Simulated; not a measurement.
**Li5SbO5: a trial structure relaxed**

Aim: relax Li5SbO5 from this start, structure reported for this formula (C2/m, No. 12), and see where it ends.

Program: an electronic-structure code. Level of theory: DFT PBE, scalar-relativistic, plane waves, PAW. These are calculated values, not measurements.

**1. The starting structure**

Symmetry: C2/m, No. 12, monoclinic system. Conventional cell: a = 9.724 Å, b = 3.984 Å, c = 5.792 Å, α = 90.00°, β = 109.04°, γ = 90.00°. Li (site symmetry m) has 4 O at 1.99 to 2.05 Å as nearest neighbours. Li (site symmetry 2/m) has 4 O at 1.95 to 2.14 Å as nearest neighbours. Around Li (site symmetry m) lie 4 O at 1.96 to 2.06 Å. Sb (site symmetry 2/m) is surrounded by 6 O at 1.96 to 1.99 Å. O (site symmetry m) has 5 Li at 1.95 to 2.05 Å and 1 Sb at 1.96 Å as nearest neighbours. O (site symmetry m) has 5 Li at 1.96 to 2.14 Å and 1 Sb at 1.96 Å as nearest neighbours. O (site symmetry 2/m) is surrounded by 2 Sb at 1.99 Å.

As a file:

```cif
data_structure
_symmetry_space_group_name_H-M 'P 1'
_symmetry_Int_Tables_number 1
_cell_length_a 5.2542
_cell_length_b 5.2542
_cell_length_c 5.7920
_cell_angle_alpha 107.570
_cell_angle_beta 107.570
_cell_angle_gamma 44.559
_cell_volume 106.05
loop_
_atom_site_label
_atom_site_type_symbol
_atom_site_fract_x
_atom_site_fract_y
_atom_site_fract_z
_atom_site_occupancy
Li1 Li 0.30700 0.30700 0.14700 1
Li2 Li 0.69300 0.69300 0.85300 1
Li3 Li 0.00000 0.00000 0.50000 1
Li4 Li 0.28600 0.28600 0.65400 1
Li5 Li 0.71400 0.71400 0.34600 1
Sb1 Sb 0.00000 0.00000 0.00000 1
O1 O 0.14260 0.14260 0.82640 1
O2 O 0.85740 0.85740 0.17360 1
O3 O 0.15760 0.15760 0.31400 1
O4 O 0.84240 0.84240 0.68600 1
O5 O 0.50000 0.50000 0.00000 1
```

**2. A first look at the start**

Contents of input.yaml:

```yaml
crystal:
  lattice:
    - [4.862, -1.992, 0.0]
    - [4.862, 1.992, 0.0]
    - [-1.88951, 0.0, 5.47513]
  atoms:
    - { symbol: Li, position: [0.307, 0.307, 0.147] }
    - { symbol: Li, position: [0.693, 0.693, 0.853] }
    - { symbol: Li, position: [0.0, 0.0, 0.5] }
    - { symbol: Li, position: [0.286, 0.286, 0.654] }
    - { symbol: Li, position: [0.714, 0.714, 0.346] }
    - { symbol: Sb, position: [0.0, 0.0, 0.0] }
    - { symbol: O, position: [0.1426, 0.1426, 0.8264] }
    - { symbol: O, position: [0.8574, 0.8574, 0.1736] }
    - { symbol: O, position: [0.1576, 0.1576, 0.314] }
    - { symbol: O, position: [0.8424, 0.8424, 0.686] }
    - { symbol: O, position: [0.5, 0.5, 0.0] }
basis:
  ecutwfc: 420
kpoints:
  mp_grid: { grid: [6, 6, 4] }
hamiltonian:
  xc: pbe
scf:
  occupations: { method: gaussian, width: 0.1 }
  lower_state_search: "off"
output:
  forces: true
  stress: true
  eigenvalues: true
```

Launch:

```console
dft run input.yaml --threads 1 --pin off --max-ram 2560MiB --backend cpu --events-out ev --progress --plain --runs-dir out
```

The log of the run:

```text
Warning: RAYON_NUM_THREADS=1 ignored (pool sized by the plan → 1); use --threads N
Engine: dft, aarch64-unknown-linux-gnu
Pseudopotentials: kind: paw
Pseudopotential: Li, paw, valence charge 3, recommended cutoff 420 eV (normal), Li.paw
Pseudopotential: Sb, paw, valence charge 15, recommended cutoff 420 eV (normal), Sb.paw
Pseudopotential: O, paw, valence charge 6, recommended cutoff 420 eV (normal), O.paw
Functional definition: PBE
  parameter kappa = 0.804
  parameter beta = 0.06672455060314922
  exchange = pbe_x(kappa = kappa, mu = beta*pi^2/3)
  correlation = pbe_c(beta = beta)
Crystal: 11 atoms, lattice volume = 106.054 Å³
Basis set: ecut = 420 eV, 2085 PW (Γ), exchange–correlation on 72×72×80 points (8 copies of the dense FFT grid, shifted against one another)
Bands: 41, of which v1, the nominal top of the filled ones, is band 30 counted from 1 (29 counted from 0)
Symmetry: 4 space group operations
Space group: C2/m (ITA 12), of the structure as read, at distance tolerance 4.7e-5 Å
k-points: 47 of 144
Non-local potential: Li, projectors of the file, l = 0: 3, l = 1: 2, l = 2: 1
Non-local potential: Sb, projectors of the file, l = 0: 2, l = 1: 2, l = 2: 2, l = 3: 2
Non-local potential: O, projectors of the file, l = 0: 2, l = 1: 2, l = 2: 1
PAW form: soft (Blöchl's): semilocal exchange-correlation on the pseudo side does not see the compensation charge
PAW one-centre angular grid: Li, 110 points (default); XC on 64 Gauss nodes
PAW one-centre angular grid: Sb, 590 points (default); XC on 64 Gauss nodes
PAW one-centre angular grid: O, 110 points (default); XC on 64 Gauss nodes
Initial density: superposition of atomic densities (neutral atoms: chi_scale 0, normalization atom), corrected by the library's trained network
Initial wavefunctions: pseudopotential atomic-orbital guess
Functional: x = pbe(κ = 0.804, μ = 0.2195149727645171), c = pbe(β = 0.06672455060314922)
SCF iter   1: F=—  HF=-10353.129531 eV  |F-HF|=—  |Δ(HF+E_count)|=         —  Δρ=1.44e-3  dr2=1.12e-3  ethr=1.77e-3  ⟨swp⟩=7.1  Hψ=9333  notcnv=0  defer=92
preconditioner: auto → Resta (q_TF=auto, 2.481 Å⁻¹)  ε∞=3.2  [insulator: Δε(μ)=3.470 eV  Ē_g=15.303 eV  σ=0.100 eV  W_gap=1.00  n_scr=24 (ndim 8)  ℏωp=22.8 eV  f_vac=0.087  D(μ)=0.00/eV (n_scr^D=0)  ε∞_Penn≈3.2]
SCF iter   2: F=—  HF=-10353.129634 eV  |F-HF|=—  |Δ(HF+E_count)|=   1.02e-4  Δρ=7.42e-4  dr2=2.56e-4  ethr=1.86e-6  ⟨swp⟩=2.0  Hψ=3283  notcnv=0  defer=107
SCF iter   3: F=—  HF=-10353.130031 eV  |F-HF|=—  |Δ(HF+E_count)|=   3.97e-4  Δρ=3.19e-4  dr2=7.39e-5  ethr=4.26e-7  ⟨swp⟩=2.1  Hψ=2507  notcnv=0  defer=25
automatic band count: iteration 3 solves 38 bands in place of 41: the levels show a gap, and the empty bands left out lie too high to hold charge; the band table lists the bands solved (type scf.n_extra_bands for more)
SCF iter   4: F=—  HF=-10353.130179 eV  |F-HF|=—  |Δ(HF+E_count)|=   1.48e-4  Δρ=1.03e-4  dr2=1.11e-5  ethr=1.23e-7  ⟨swp⟩=2.0  Hψ=2733  notcnv=0  defer=25
SCF iter   5: F=—  HF=-10353.130186 eV  |F-HF|=—  |Δ(HF+E_count)|=   7.32e-6  Δρ=4.53e-5  dr2=2.69e-6  ethr=1.85e-8  ⟨swp⟩=2.0  Hψ=2758  notcnv=0  defer=25
SCF iter   6: F=—  HF=-10353.130192 eV  |F-HF|=—  |Δ(HF+E_count)|=   5.96e-6  Δρ=2.06e-5  dr2=5.40e-7  ethr=4.49e-9  ⟨swp⟩=2.0  Hψ=2846  notcnv=0  defer=25
SCF iter   7: F=—  HF=-10353.130193 eV  |F-HF|=—  |Δ(HF+E_count)|=   5.40e-7  Δρ=9.73e-6  dr2=1.07e-7  ethr=9.00e-10  ⟨swp⟩=2.1  Hψ=2503  notcnv=0  defer=25
SCF iter   8: F=-10353.130193 eV  HF=-10353.130193 eV  |F-HF|=1.86e-8  |Δ(HF+E_count)|=   1.12e-7  Δρ=5.93e-6  dr2=3.44e-8  ethr=1.67e-10  ⟨swp⟩=9.5  Hψ=7567  notcnv=0
SCF 1 converged in 8 iterations: F = -10353.130193 eV  dr2 = 3.44e-8
SCF converged after 8 iterations
Free energy (F): -10353.130193 eV
Harris-Foulkes:  -10353.130193 eV  (|F-HF|=1.86e-8)
Internal energy: -10353.130193 eV  (E = F + TS)
E sigma→0 (E₀):  -10353.130193 eV
Fermi energy:    6.916047 eV
--- Per-component energies (eV) ---
  E_band       = -630.402449
  E_kinetic    = 1210.394865
  E_local      = -4547.692808  (includes V_loc(G=0)·N_el)
  E_nonlocal   = 447.677027
  E_hartree    = 1830.202842
  E_xc         = -567.837210
  E_vxc        = -645.638153  (∫ρ·V_xc dr)
  E_paw        = -5482.821049  (= ΣΔE_a)
  E_vpaw       = -755.562491  (= ΣTr[D̂ρ^β])
  E_aug_tail   = 0.012374  (compensation charges beyond the density's cutoff)
  E_ewald      = -3243.066234
  E_smearing   = -0.000000  (= −TS)
  E_closure    = 0.000000  (closes the sum)
  Σ components = -10353.130193   (vs F -10353.130193, Δ=0.00e0)
--- Forces (eV/Å), atoms counted from 1 ---
  atom   1  Li     0.19103758     0.00000000    -0.15408442
  atom   2  Li    -0.19103758    -0.00000000     0.15408442
  atom   3  Li     0.00000000     0.00000000     0.00000000
  atom   4  Li     0.00247510    -0.00000000     0.10058496
  atom   5  Li    -0.00247510     0.00000000    -0.10058496
  atom   6  Sb     0.00000000     0.00000000     0.00000000
  atom   7  O      0.61192837     0.00000000    -0.45718060
  atom   8  O     -0.61192837    -0.00000000     0.45718060
  atom   9  O      0.25906931    -0.00000000     0.81794656
  atom  10  O     -0.25906931     0.00000000    -0.81794656
  atom  11  O      0.00000000     0.00000000     0.00000000
  max |Σ_I F_I| component: 0.00e0 eV/Å
--- Stress (GPa, compression-positive) ---
        6.122110      -0.000000       0.127256
       -0.000000       5.395704      -0.000000
        0.127258      -0.000000       6.323275
  P = ⅓ Tr σ = 5.9470 GPa (59.470 kbar)
--- Band table (eV; the first three rows and the last of 47) ---
  k-point 0: bands = ["-37.9750", "-37.6729", "-37.6244", "-37.6116", "-37.5857", "-22.9318", "-22.8095", "-22.6367", "-22.6195", "-22.5596", "-13.1875", "-11.2437", "-11.0953", "-10.5011", "-10.2325", "-0.9939", "-0.6795", "0.3347", "1.4225", "2.2682", "2.7670", "3.5342", "3.7615", "3.9156", "3.9683", "4.1222", "4.4326", "4.4470", "4.5530", "4.8681", "8.6528", "10.9316", "13.2920", "14.4406", "15.2050", "15.2265", "16.0049", "16.6791"]
  k-point 1: bands = ["-37.9749", "-37.6692", "-37.6327", "-37.6081", "-37.5846", "-22.9318", "-22.8096", "-22.6367", "-22.6195", "-22.5597", "-13.1749", "-11.2878", "-11.1091", "-10.4632", "-10.2332", "-0.8090", "-0.6822", "0.4873", "1.1751", "2.3611", "2.8723", "3.5123", "3.5413", "3.8006", "4.0922", "4.1164", "4.1506", "4.4002", "4.5339", "4.7478", "9.1654", "10.9312", "13.7331", "13.9341", "15.2695", "15.3506", "16.0600", "16.6813"]
  k-point 2: bands = ["-37.9749", "-37.6640", "-37.6409", "-37.6063", "-37.5835", "-22.9319", "-22.8098", "-22.6367", "-22.6195", "-22.5599", "-13.1618", "-11.3496", "-11.0904", "-10.4550", "-10.2196", "-0.6849", "-0.5650", "0.6483", "0.8902", "2.4777", "3.0286", "3.3511", "3.4521", "3.5750", "3.9113", "4.0541", "4.1557", "4.3803", "4.5657", "4.6845", "9.7759", "10.8051", "13.4913", "14.3078", "15.3084", "15.3133", "16.3576", "16.6383"]
  k-point 46: bands = ["-37.9744", "-37.6634", "-37.6414", "-37.6068", "-37.5835", "-22.9317", "-22.8097", "-22.6364", "-22.6195", "-22.5597", "-13.0715", "-11.3801", "-11.0961", "-10.4630", "-10.3797", "-0.7876", "-0.6654", "1.1427", "1.4706", "3.0221", "3.0279", "3.0852", "3.4738", "3.5100", "3.5275", "4.0065", "4.0879", "4.1828", "4.4811", "4.5097", "9.6659", "11.3161", "13.4276", "14.1574", "14.8729", "15.6844", "15.9170", "16.1268"]
```

It took 13 s on 1 thread of Arm Neoverse V1, shared host; peak memory 0.45 GiB.

The probe gives pressure 5.9 GPa, largest force 0.86 eV/Å, gap on this mesh 3.47 eV. 

(Continued in part 2 of 3.)
